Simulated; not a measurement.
# FH₅N₂OTi: a spread of methods and bases

How do the results and run time of FH₅N₂OTi respond when the settings are drawn wide?

The runs use an electronic-structure code, Gaussian basis; the settings change from run to run.

## (1) The relaxed structure

The geometry comes from an earlier relaxation with PBE0-D4 in a triple-zeta def2 set; it is a stationary point, not always the lowest conformer.

SMILES `[NH2][Ti]([NH2])([OH])[F]`, 10 atoms, charge 0, spin multiplicity 1.

Atoms are counted from 1 here; the program's logs count them from 0.

Bond lengths: N1–Ti2 1.874 Å, N1–H6 1.011 Å, N1–H7 1.010 Å, Ti2–N3 1.879 Å, Ti2–O4 1.798 Å, Ti2–F5 1.778 Å, N3–H8 1.011 Å, N3–H9 1.009 Å, O4–H10 0.957 Å. Angles: Ti2–N1–H6 124.4°, Ti2–N1–H7 124.0°, H6–N1–H7 110.5°, N1–Ti2–N3 106.4°, N1–Ti2–O4 106.8°, N1–Ti2–F5 113.4°, N3–Ti2–O4 110.9°, N3–Ti2–F5 107.5°, O4–Ti2–F5 111.7°, Ti2–N3–H8 123.7°, Ti2–N3–H9 125.4°, H8–N3–H9 110.6°, Ti2–O4–H10 131.0°.

## (2) PBE/def2-SVPD

Options: finite nuclei, D3(BJ) with three-body dispersion, the search for lower states set to full.

Input file in.yaml:

```yaml
crystal:
  periodic: [false, false, false]
  atoms:
    - {symbol: N, position_ang: [-1.217182, 0.889753, -0.719553]}
    - {symbol: Ti, position_ang: [0.201743, 0.342483, 0.376064]}
    - {symbol: N, position_ang: [0.084979, -1.528905, 0.498276]}
    - {symbol: O, position_ang: [1.719299, 0.837355, -0.451833]}
    - {symbol: F, position_ang: [0.112199, 0.994089, 2.027877]}
    - {symbol: H, position_ang: [-2.174567, 0.985632, -0.409477]}
    - {symbol: H, position_ang: [-1.099045, 1.302419, -1.633867]}
    - {symbol: H, position_ang: [0.511570, -2.070739, 1.237540]}
    - {symbol: H, position_ang: [-0.482614, -2.118651, -0.091324]}
    - {symbol: H, position_ang: [2.426818, 0.315365, -0.830704]}
basis:
  gaussian: {orbitals: def2-SVPD, nuclear_model: gaussian}
hamiltonian: {xc: {name: PBE}, dispersion: d3bjatm}
scf: {lower_state_search: full}
```

On the command line:

```
> dft run in.yaml --threads 4 --pin off --events-out ev --progress --plain --max-ram 10444MiB
```

What it wrote:

```text
Functional definition: PBE
  name "PBE"
  cite "Perdew, Burke & Ernzerhof, Phys. Rev. Lett. 77, 3865 (1996) doi:10.1103/PhysRevLett.77.3865"
  parent pbe
  parameter kappa = 0.804
  parameter beta = 0.06672455060314922
  exchange = pbe_x(kappa = kappa, mu = beta*pi^2/3)
  correlation = pbe_c(beta = beta)
1416 factors; their error is unknown
mean field evaluation 1: about -30898.5046 eV, gradient 1.2e2 eV
mean field evaluation 2: about -30430.0294 eV, gradient 4.7e2 eV
mean field evaluation 4: about -30909.7626 eV, gradient 9.0e1 eV
mean field evaluation 8: about -30924.2517 eV, gradient 1.6e0 eV
mean field evaluation 16: about -30924.2075 eV, gradient 5.0e-4 eV
mean field evaluation 32: about -30857.1154 eV, gradient 1.2e2 eV
mean field evaluation 64: about -30924.2075 eV, gradient 7.3e-3 eV
mean field evaluation 96: about -30924.2075 eV, gradient 4.0e-2 eV
mean field -30924.20750560 eV, -1136.4436646499 hartree, gradient 8.1e-5 eV, S^2 0.000000; 3 other end points of the search recorded, 0 dependent functions left out
reference -30924.20757315 eV, -1136.4436671326 hartree; 29, 29 occupied and 131, 131 virtual orbitals, 1416 factors
Total energy: -30924.39355808 eV, -1136.4505019528 hartree
```

Wall time 6.5 s (4 threads of Intel Xeon Platinum 8488C, shared host); peak memory 0.28 GiB.

## (3) B2GP-PLYP/cc-pVTZ-DK

This run has charge +1, multiplicity 2, relativity set to none.

Changes to in.yaml since step 2:

```diff
@@ -14,4 +14,6 @@
 basis:
-  gaussian: {orbitals: def2-SVPD, nuclear_model: gaussian}
-hamiltonian: {xc: {name: PBE}, dispersion: d3bjatm}
-scf: {lower_state_search: full}
+  gaussian: {orbitals: cc-pVTZ-DK}
+total_charge: 1
+magnetization: {spin_polarized: true, initial_magnetization: 1}
+hamiltonian: {xc: {name: B2GP-PLYP}, pseudopotentials: {relativity: none}}
+output: {forces: true}
```

Launched as before.

What it wrote:

```text
Functional definition: B2GP-PLYP
  name "B2GP-PLYP"
  cite "Karton, Tarnopolsky, Lamère, Schatz & Martin, J. Phys. Chem. A 112, 12868 (2008) doi:10.1021/jp801805p"
  cite "Becke, Phys. Rev. A 38, 3098 (1988) doi:10.1103/PhysRevA.38.3098"
  cite "Lee, Yang & Parr, Phys. Rev. B 37, 785 (1988) doi:10.1103/PhysRevB.37.785"
  parameter a = 0.65
  parameter c = 0.36
  exchange = (1 - a)*b88_x + a*exact_x
  correlation = (1 - c)*lyp_c + c*(mp2_os + mp2_ss)
1651 factors; integrals over basis functions are off by at most 1.0e-3 eV
mean field evaluation 1: about -30848.8373 eV, gradient 7.2e1 eV
mean field evaluation 2: about -30848.8738 eV, gradient 7.2e1 eV
mean field evaluation 4: about -30863.9817 eV, gradient 2.3e1 eV
mean field evaluation 8: about -30866.0162 eV, gradient 1.3e0 eV
mean field evaluation 16: about -30866.1228 eV, gradient 3.6e-1 eV
mean field evaluation 32: about -30866.1887 eV, gradient 2.4e-6 eV
mean field -30866.18866706 eV, -1134.3115116602 hartree, gradient 2.4e-6 eV, S^2 0.764934; 3 other end points of the search recorded, 0 dependent functions left out
9 core orbitals not correlated: weight in the atoms' cores, before any rotation towards them, 1.000 or more for the frozen orbitals, at most 0.000 for the correlated occupied ones
reference -30866.18880853 eV, -1134.3115168591 hartree; 20, 19 occupied and 229, 230 virtual orbitals, 1651 factors
second order -42.44308423 eV of doubles, -0.00000000 eV of singles
the calculation of the forces begins
WARN: the results are in doubt because the basis set is contracted for relativity, which is off
Total energy: -30881.46831885 eV, -1134.8730285066 hartree
Atom 0 at    -1.217182     0.889753    -0.719553 Å, force     0.376780    -0.533102     0.498578 eV/Å
Atom 1 at     0.201743     0.342483     0.376064 Å, force     0.994859     6.210289    -0.274108 eV/Å
Atom 2 at     0.084979    -1.528905     0.498276 Å, force    -0.417888    -3.566999     0.317685 eV/Å
Atom 3 at     1.719299     0.837355    -0.451833 Å, force    -1.241899    -0.856112     0.587743 eV/Å
Atom 4 at     0.112199     0.994089     2.027877 Å, force    -0.135452    -0.632507    -0.765969 eV/Å
Atom 5 at    -2.174567     0.985632    -0.409477 Å, force    -0.130128     0.166902     0.113716 eV/Å
Atom 6 at    -1.099045     1.302419    -1.633867 Å, force     0.007617     0.001194    -0.187254 eV/Å
Atom 7 at     0.511570    -2.070739     1.237540 Å, force     0.073517    -0.413123     0.355899 eV/Å
Atom 8 at    -0.482614    -2.118651    -0.091324 Å, force    -0.009427    -0.507093    -0.361565 eV/Å
Atom 9 at     2.426818     0.315365    -0.830704 Å, force     0.482022     0.130552    -0.284726 eV/Å
Dipole moment:    -0.244740    -1.302738    -0.545346 e Å
In doubt: the basis set is contracted for relativity, which is off
```

Run time: 84 s. Hardware: 4 threads of Intel Xeon Platinum 8488C, shared host; peak memory 1.4 GiB.

Largest force 6.295 eV/Å, ⟨S²⟩ 0.765. The log holds a warning on this run.

## (4) SVWN5/def2-TZVP

Options: multiplicity 3, atoms shaken by 0.08 Å, finite nuclei, the search for lower states set to light.

Input file in.yaml:

```yaml
crystal:
  periodic: [false, false, false]
  atoms:
    - {symbol: N, position_ang: [-1.270481, 0.869862, -0.667413]}
    - {symbol: Ti, position_ang: [0.275898, 0.295946, 0.347706]}
    - {symbol: N, position_ang: [0.065521, -1.397267, 0.534668]}
    - {symbol: O, position_ang: [1.770920, 0.817149, -0.566318]}
    - {symbol: F, position_ang: [0.021944, 1.157658, 1.995818]}
    - {symbol: H, position_ang: [-2.056315, 1.034041, -0.389838]}
    - {symbol: H, position_ang: [-1.143977, 1.176681, -1.638921]}
    - {symbol: H, position_ang: [0.467502, -2.118594, 1.275766]}
    - {symbol: H, position_ang: [-0.382317, -2.157713, -0.082952]}
    - {symbol: H, position_ang: [2.372019, 0.276690, -0.793089]}
basis:
  gaussian: {orbitals: def2-TZVP, nuclear_model: gaussian}
magnetization: {spin_polarized: true, initial_magnetization: 2}
hamiltonian: {xc: {name: SVWN5}}
scf: {lower_state_search: light}
output: {forces: true}
```

Launched as before.

What it wrote:

```text
Functional definition: SVWN5
  name "SVWN5"
  cite "Dirac, Proc. Camb. Phil. Soc. 26, 376 (1930) doi:10.1017/S0305004100016108"
  cite "Slater, Phys. Rev. 81, 385 (1951) doi:10.1103/PhysRev.81.385"
  cite "Vosko, Wilk & Nusair, Can. J. Phys. 58, 1200 (1980) doi:10.1139/p80-159"
  exchange = slater_x
  correlation = vwn5_c
1250 factors; their error is unknown
mean field evaluation 1: about -30798.6717 eV, gradient 9.1e1 eV
mean field evaluation 2: about -30606.1821 eV, gradient 2.0e2 eV
mean field evaluation 4: about -30809.6689 eV, gradient 7.3e1 eV
mean field evaluation 8: about -30830.4439 eV, gradient 1.6e1 eV
mean field evaluation 16: about -30832.1511 eV, gradient 5.6e-2 eV
mean field evaluation 32: about -30832.1315 eV, gradient 2.1e-4 eV
mean field evaluation 64: about -30832.0141 eV, gradient 6.4e-1 eV
mean field evaluation 96: about -30831.9044 eV, gradient 1.4e0 eV
mean field -30832.13146050 eV, -1133.0599324042 hartree, gradient 2.5e-5 eV, S^2 2.002581; 8 other end points of the search recorded, 0 dependent functions left out
the calculation of the forces begins
reference -30832.13151293 eV, -1133.0599343308 hartree; 30, 28 occupied and 169, 171 virtual orbitals, 1250 factors
Total energy: -30832.13151293 eV, -1133.0599343308 hartree
Atom 0 at    -1.270481     0.869862    -0.667413 Å, force    10.622085    -2.097571    -5.036165 eV/Å
Atom 1 at     0.275898     0.295946     0.347706 Å, force     1.745831     6.800789     1.912083 eV/Å
Atom 2 at     0.065521    -1.397267     0.534668 Å, force    -0.417301    -8.358497     1.077977 eV/Å
Atom 3 at     1.770920     0.817149    -0.566318 Å, force    -7.200534     5.837960     2.500198 eV/Å
Atom 4 at     0.021944     1.157658     1.995818 Å, force     0.049787    -0.689954    -1.036523 eV/Å
Atom 5 at    -2.056315     1.034041    -0.389838 Å, force   -12.261621     2.416096     4.232310 eV/Å
Atom 6 at    -1.143977     1.176681    -1.638921 Å, force    -0.027369     0.080118    -0.003030 eV/Å
Atom 7 at     0.467502    -2.118594     1.275766 Å, force    -0.598645     1.482497    -0.519639 eV/Å
Atom 8 at    -0.382317    -2.157713    -0.082952 Å, force     0.321321     0.888034    -0.110949 eV/Å
Atom 9 at     2.372019     0.276690    -0.793089 Å, force     7.766448    -6.359473    -3.016261 eV/Å
Dipole moment:    -0.365265    -0.653076    -0.700037 e Å
```

It took 15 s on 4 threads of Intel Xeon Platinum 8488C, shared host; peak memory 0.57 GiB.

Largest force 13.195 eV/Å, dipole 4.92 D, ⟨S²⟩ 2.003.

## (5) wB97X/pcseg-2

This run has a point charge of 1.00 e beside it.

Input file in.yaml:

```yaml
crystal:
  periodic: [false, false, false]
  atoms:
    - {symbol: N, position_ang: [-1.217182, 0.889753, -0.719553]}
    - {symbol: Ti, position_ang: [0.201743, 0.342483, 0.376064]}
    - {symbol: N, position_ang: [0.084979, -1.528905, 0.498276]}
    - {symbol: O, position_ang: [1.719299, 0.837355, -0.451833]}
    - {symbol: F, position_ang: [0.112199, 0.994089, 2.027877]}
    - {symbol: H, position_ang: [-2.174567, 0.985632, -0.409477]}
    - {symbol: H, position_ang: [-1.099045, 1.302419, -1.633867]}
    - {symbol: H, position_ang: [0.511570, -2.070739, 1.237540]}
    - {symbol: H, position_ang: [-0.482614, -2.118651, -0.091324]}
    - {symbol: H, position_ang: [2.426818, 0.315365, -0.830704]}
basis:
  gaussian: {orbitals: pcseg-2, point_charges: [{charge: 1.00, position_ang: [5.961, 0.702, -0.106]}]}
hamiltonian: {xc: {name: wB97X}}
output: {forces: true}
```

Launched as before.

What it wrote:

```text
Functional definition: wB97X
  name "wB97X"
  cite "Chai & Head-Gordon, J. Chem. Phys. 128, 084106 (2008) doi:10.1063/1.2834918"
  cite "Becke, J. Chem. Phys. 107, 8554 (1997) doi:10.1063/1.475007"
  parameter omega = 0.3/bohr
  parameter cx = 0.157706
  parameter cx1 = 0.726479
  parameter cx2 = 1.04760
  parameter cx3 = -5.70635
  parameter cx4 = 13.2794
  parameter css1 = -4.33879
  parameter css2 = 18.2308
  parameter css3 = -31.7430
  parameter css4 = 17.2901
  parameter cos1 = 2.37031
  parameter cos2 = -11.3995
  parameter cos3 = 6.58405
  parameter cos4 = -3.78132
  # The coefficients of nought are those of the uniform gas.
  exchange = spin_sum(e_x_unif_sr(omega)*poly(b97_u_x, 1 - cx, cx1, cx2, cx3, cx4)) + cx*exact_x_sr(omega)
      + exact_x_lr(omega)
  correlation = spin_sum(e_c_pw_same_spin*poly(b97_u_same, 1, css1, css2, css3, css4))
      + integral(e_c_pw_opposite_spin*poly(b97_u_opposite, 1, cos1, cos2, cos3, cos4))
1348 factors; their error is unknown
287 factors; integrals over basis functions are off by at most 6.7e-6 eV
mean field evaluation 1: about -30929.7569 eV, gradient 1.0e2 eV
mean field evaluation 2: about -30847.8597 eV, gradient 2.7e2 eV
mean field evaluation 4: about -30947.5957 eV, gradient 1.1e1 eV
mean field evaluation 8: about -30947.8022 eV, gradient 2.0e-1 eV
mean field evaluation 16: about -30947.8414 eV, gradient 6.1e-3 eV
mean field -30947.84144883 eV, -1137.3121960443 hartree, gradient 7.6e-5 eV, S^2 0.000000; 0 other end points of the search recorded, 0 dependent functions left out
the calculation of the forces begins
reference -30947.84141546 eV, -1137.3121948179 hartree; 29, 29 occupied and 217, 217 virtual orbitals, 1348 factors
Total energy: -30947.84141546 eV, -1137.3121948179 hartree
Atom 0 at    -1.217182     0.889753    -0.719553 Å, force     0.190124     0.028977     0.110295 eV/Å
Atom 1 at     0.201743     0.342483     0.376064 Å, force    -1.213645    -0.249313     0.176023 eV/Å
Atom 2 at     0.084979    -1.528905     0.498276 Å, force     0.186161    -0.001029    -0.001752 eV/Å
Atom 3 at     1.719299     0.837355    -0.451833 Å, force     1.307552     0.126937    -0.326639 eV/Å
Atom 4 at     0.112199     0.994089     2.027877 Å, force     0.120654     0.006405     0.003633 eV/Å
Atom 5 at    -2.174567     0.985632    -0.409477 Å, force     0.050241    -0.020055    -0.020164 eV/Å
Atom 6 at    -1.099045     1.302419    -1.633867 Å, force    -0.036321    -0.042997     0.044430 eV/Å
Atom 7 at     0.511570    -2.070739     1.237540 Å, force    -0.112975     0.014951    -0.027810 eV/Å
Atom 8 at    -0.482614    -2.118651    -0.091324 Å, force     0.014247     0.033390     0.048177 eV/Å
Atom 9 at     2.426818     0.315365    -0.830704 Å, force    -0.489198     0.029572    -0.056219 eV/Å
Dipole moment:    -0.354177    -0.443807    -0.407193 e Å
```

It took 13 s on 4 threads of Intel Xeon Platinum 8488C, shared host; peak memory 0.87 GiB.

Largest force 1.354 eV/Å, dipole 3.36 D.

## (6) LC-wPBE/STO-3G

This run has atoms shaken by 0.08 Å, a point charge of 2.00 e beside it.

Input file in.yaml:

```yaml
crystal:
  periodic: [false, false, false]
  atoms:
    - {symbol: N, position_ang: [-1.239574, 0.918538, -0.721415]}
    - {symbol: Ti, position_ang: [0.072947, 0.335898, 0.301209]}
    - {symbol: N, position_ang: [0.112261, -1.532880, 0.421115]}
    - {symbol: O, position_ang: [1.771504, 0.883426, -0.445692]}
    - {symbol: F, position_ang: [0.213524, 1.108455, 1.999105]}
    - {symbol: H, position_ang: [-2.160003, 1.074106, -0.383978]}
    - {symbol: H, position_ang: [-1.084049, 1.220530, -1.621734]}
    - {symbol: H, position_ang: [0.534577, -2.033385, 1.151394]}
    - {symbol: H, position_ang: [-0.381520, -2.089998, -0.075190]}
    - {symbol: H, position_ang: [2.323916, 0.403353, -0.863320]}
basis:
  gaussian: {orbitals: STO-3G, point_charges: [{charge: 2.00, position_ang: [6.693, 0.057, 0.785]}]}
hamiltonian: {xc: {name: LC-wPBE}}
output: {forces: true}
```

The command is unchanged.

What it wrote:

```text
Functional definition: LC-wPBE
  name "LC-wPBE"
  cite "Vydrov & Scuseria, J. Chem. Phys. 125, 234109 (2006) doi:10.1063/1.2409292"
  cite "Heyd & Scuseria, J. Chem. Phys. 120, 7274 (2004) doi:10.1063/1.1668634"
  cite "Ernzerhof & Perdew, J. Chem. Phys. 109, 3313 (1998) doi:10.1063/1.476928"
  cite "Perdew, Burke & Ernzerhof, Phys. Rev. Lett. 77, 3865 (1996) doi:10.1103/PhysRevLett.77.3865"
  parent pbe
  parameter omega = 0.4/bohr
  exchange = pbe_x_sr(omega) + exact_x_lr(omega)
  correlation = pbe_c
593 factors; integrals over basis functions are off by at most 1.8e-4 eV
204 factors; integrals over basis functions are off by at most 2.1e-6 eV
mean field evaluation 1: about -30584.3792 eV, gradient 4.0e1 eV
mean field evaluation 2: about -30583.6923 eV, gradient 5.0e1 eV
mean field evaluation 4: about -30589.8196 eV, gradient 1.4e0 eV
mean field evaluation 8: about -30589.7227 eV, gradient 3.5e-2 eV
mean field -30589.72266184 eV, -1124.1515733638 hartree, gradient 1.9e-5 eV, S^2 0.000000; 0 other end points of the search recorded, 0 dependent functions left out
the calculation of the forces begins
reference -30589.72266184 eV, -1124.1515733640 hartree; 29, 29 occupied and 14, 14 virtual orbitals, 593 factors
Total energy: -30589.72266184 eV, -1124.1515733640 hartree
Atom 0 at    -1.239574     0.918538    -0.721415 Å, force    -0.804280    -0.698225     1.764404 eV/Å
Atom 1 at     0.072947     0.335898     0.301209 Å, force     8.435486     2.117279     5.568484 eV/Å
Atom 2 at     0.112261    -1.532880     0.421115 Å, force     4.458618     8.280284     3.856797 eV/Å
Atom 3 at     1.771504     0.883426    -0.445692 Å, force   -13.116036     7.489576     9.061485 eV/Å
Atom 4 at     0.213524     1.108455     1.999105 Å, force    -0.702152    -2.386537    -4.988556 eV/Å
Atom 5 at    -2.160003     1.074106    -0.383978 Å, force    -2.503265     0.567656     0.213337 eV/Å
Atom 6 at    -1.084049     1.220530    -1.621734 Å, force     0.030094     1.597241    -4.391525 eV/Å
Atom 7 at     0.534577    -2.033385     1.151394 Å, force     1.361253    -1.604286     2.349685 eV/Å
Atom 8 at    -0.381520    -2.089998    -0.075190 Å, force    -6.053904    -6.753375    -6.092977 eV/Å
Atom 9 at     2.323916     0.403353    -0.863320 Å, force     8.971210    -8.673843    -7.366416 eV/Å
Dipole moment:    -0.487859    -0.289563    -0.266399 e Å
```

It took 1.6 s on 4 threads of Intel Xeon Platinum 8488C, shared host.

Largest force 17.613 eV/Å, dipole 3.01 D.

## (7) r2SCAN0/6-31G

Options: atoms shaken by 0.08 Å, D3(BJ) dispersion.

Input file in.yaml:

```yaml
crystal:
  periodic: [false, false, false]
  atoms:
    - {symbol: N, position_ang: [-1.190933, 0.971629, -0.801238]}
    - {symbol: Ti, position_ang: [0.170281, 0.376504, 0.382881]}
    - {symbol: N, position_ang: [0.061012, -1.399199, 0.515682]}
    - {symbol: O, position_ang: [1.603039, 0.672367, -0.499198]}
    - {symbol: F, position_ang: [0.188326, 0.962289, 2.111746]}
    - {symbol: H, position_ang: [-2.088082, 1.090942, -0.527785]}
    - {symbol: H, position_ang: [-1.213368, 1.260396, -1.680903]}
    - {symbol: H, position_ang: [0.585356, -2.043978, 1.250731]}
    - {symbol: H, position_ang: [-0.354347, -2.141266, -0.152768]}
    - {symbol: H, position_ang: [2.430478, 0.360481, -0.826226]}
basis:
  gaussian: {orbitals: 6-31G}
hamiltonian: {xc: {name: r2SCAN0}, dispersion: d3bj}
```

Launched as before.

What it wrote:

```text
Warning: the engine holds no damping parameters fitted to this dispersion correction and functional, so the run takes those fitted to r2scan0 beside the three-body term, which d3bj leaves out (hamiltonian.dispersion, under Limitations)
Functional definition: r2SCAN0
  name "r2SCAN0"
  cite "Bursch, Neugebauer, Ehlert & Grimme, J. Chem. Phys. 156, 134105 (2022) doi:10.1063/5.0086040"
  cite "Furness, Kaplan, Ning, Perdew & Sun, J. Phys. Chem. Lett. 11, 8208 (2020) doi:10.1021/acs.jpclett.0c02405"
  cite "Furness, Kaplan, Ning, Perdew & Sun, J. Phys. Chem. Lett. 11, 9248 (2020) doi:10.1021/acs.jpclett.0c03077"
  parent r2scan
  parameter a = 0.25
  parameter k0 = 0.174
  parameter k1 = 0.065
  parameter a1 = 4.9479
  exchange = (1 - a)*r2scan_x(k0 = k0, k1 = k1, a1 = a1) + a*exact_x
  correlation = r2scan_c
978 factors; integrals over basis functions are off by at most 3.7e-4 eV
mean field evaluation 1: about -30916.7751 eV, gradient 9.6e1 eV
mean field evaluation 2: about -30687.9908 eV, gradient 3.9e2 eV
mean field evaluation 4: about -30933.8589 eV, gradient 2.0e1 eV
mean field evaluation 8: about -30935.0224 eV, gradient 1.9e0 eV
mean field evaluation 16: about -30935.0306 eV, gradient 9.7e-5 eV
mean field -30935.03056882 eV, -1136.8414048873 hartree, gradient 8.3e-5 eV, S^2 0.000000; 0 other end points of the search recorded, 0 dependent functions left out
reference -30935.03059577 eV, -1136.8414058776 hartree; 29, 29 occupied and 46, 46 virtual orbitals, 978 factors
Total energy: -30935.09282797 eV, -1136.8436928690 hartree
```

Wall time 3.2 s (4 threads of Intel Xeon Platinum 8488C, shared host).

## (8) BHLYP/def2-TZVPP

Set apart from the defaults: D4 dispersion.

Input file in.yaml:

```yaml
crystal:
  periodic: [false, false, false]
  atoms:
    - {symbol: N, position_ang: [-1.217182, 0.889753, -0.719553]}
    - {symbol: Ti, position_ang: [0.201743, 0.342483, 0.376064]}
    - {symbol: N, position_ang: [0.084979, -1.528905, 0.498276]}
    - {symbol: O, position_ang: [1.719299, 0.837355, -0.451833]}
    - {symbol: F, position_ang: [0.112199, 0.994089, 2.027877]}
    - {symbol: H, position_ang: [-2.174567, 0.985632, -0.409477]}
    - {symbol: H, position_ang: [-1.099045, 1.302419, -1.633867]}
    - {symbol: H, position_ang: [0.511570, -2.070739, 1.237540]}
    - {symbol: H, position_ang: [-0.482614, -2.118651, -0.091324]}
    - {symbol: H, position_ang: [2.426818, 0.315365, -0.830704]}
basis:
  gaussian: {orbitals: def2-TZVPP}
hamiltonian: {xc: {name: BHLYP}, dispersion: d4}
```

The command is unchanged.

What it wrote:

```text
Functional definition: BHLYP
  name "BHLYP"
  cite "Becke, J. Chem. Phys. 98, 1372 (1993) doi:10.1063/1.464304"
  cite "Becke, Phys. Rev. A 38, 3098 (1988) doi:10.1103/PhysRevA.38.3098"
  cite "Lee, Yang & Parr, Phys. Rev. B 37, 785 (1988) doi:10.1103/PhysRevB.37.785"
  parameter a = 0.5
  exchange = (1 - a)*b88_x + a*exact_x
  correlation = lyp_c
1539 factors; their error is unknown
mean field evaluation 1: about -30926.9386 eV, gradient 1.0e2 eV
mean field evaluation 2: about -30821.2541 eV, gradient 3.0e2 eV
mean field evaluation 4: about -30944.0164 eV, gradient 1.2e1 eV
mean field evaluation 8: about -30944.3004 eV, gradient 1.6e-1 eV
mean field evaluation 16: about -30944.5991 eV, gradient 4.3e-4 eV
mean field -30944.59914731 eV, -1137.1930436610 hartree, gradient 5.5e-5 eV, S^2 0.000000; 0 other end points of the search recorded, 0 dependent functions left out
reference -30944.59933813 eV, -1137.1930506734 hartree; 29, 29 occupied and 229, 229 virtual orbitals, 1539 factors
Total energy: -30944.85044613 eV, -1137.2022787224 hartree
```

Wall time 5.5 s (4 threads of Intel Xeon Platinum 8488C, shared host); peak memory 0.56 GiB.

(Continued in part 2 of 2.)
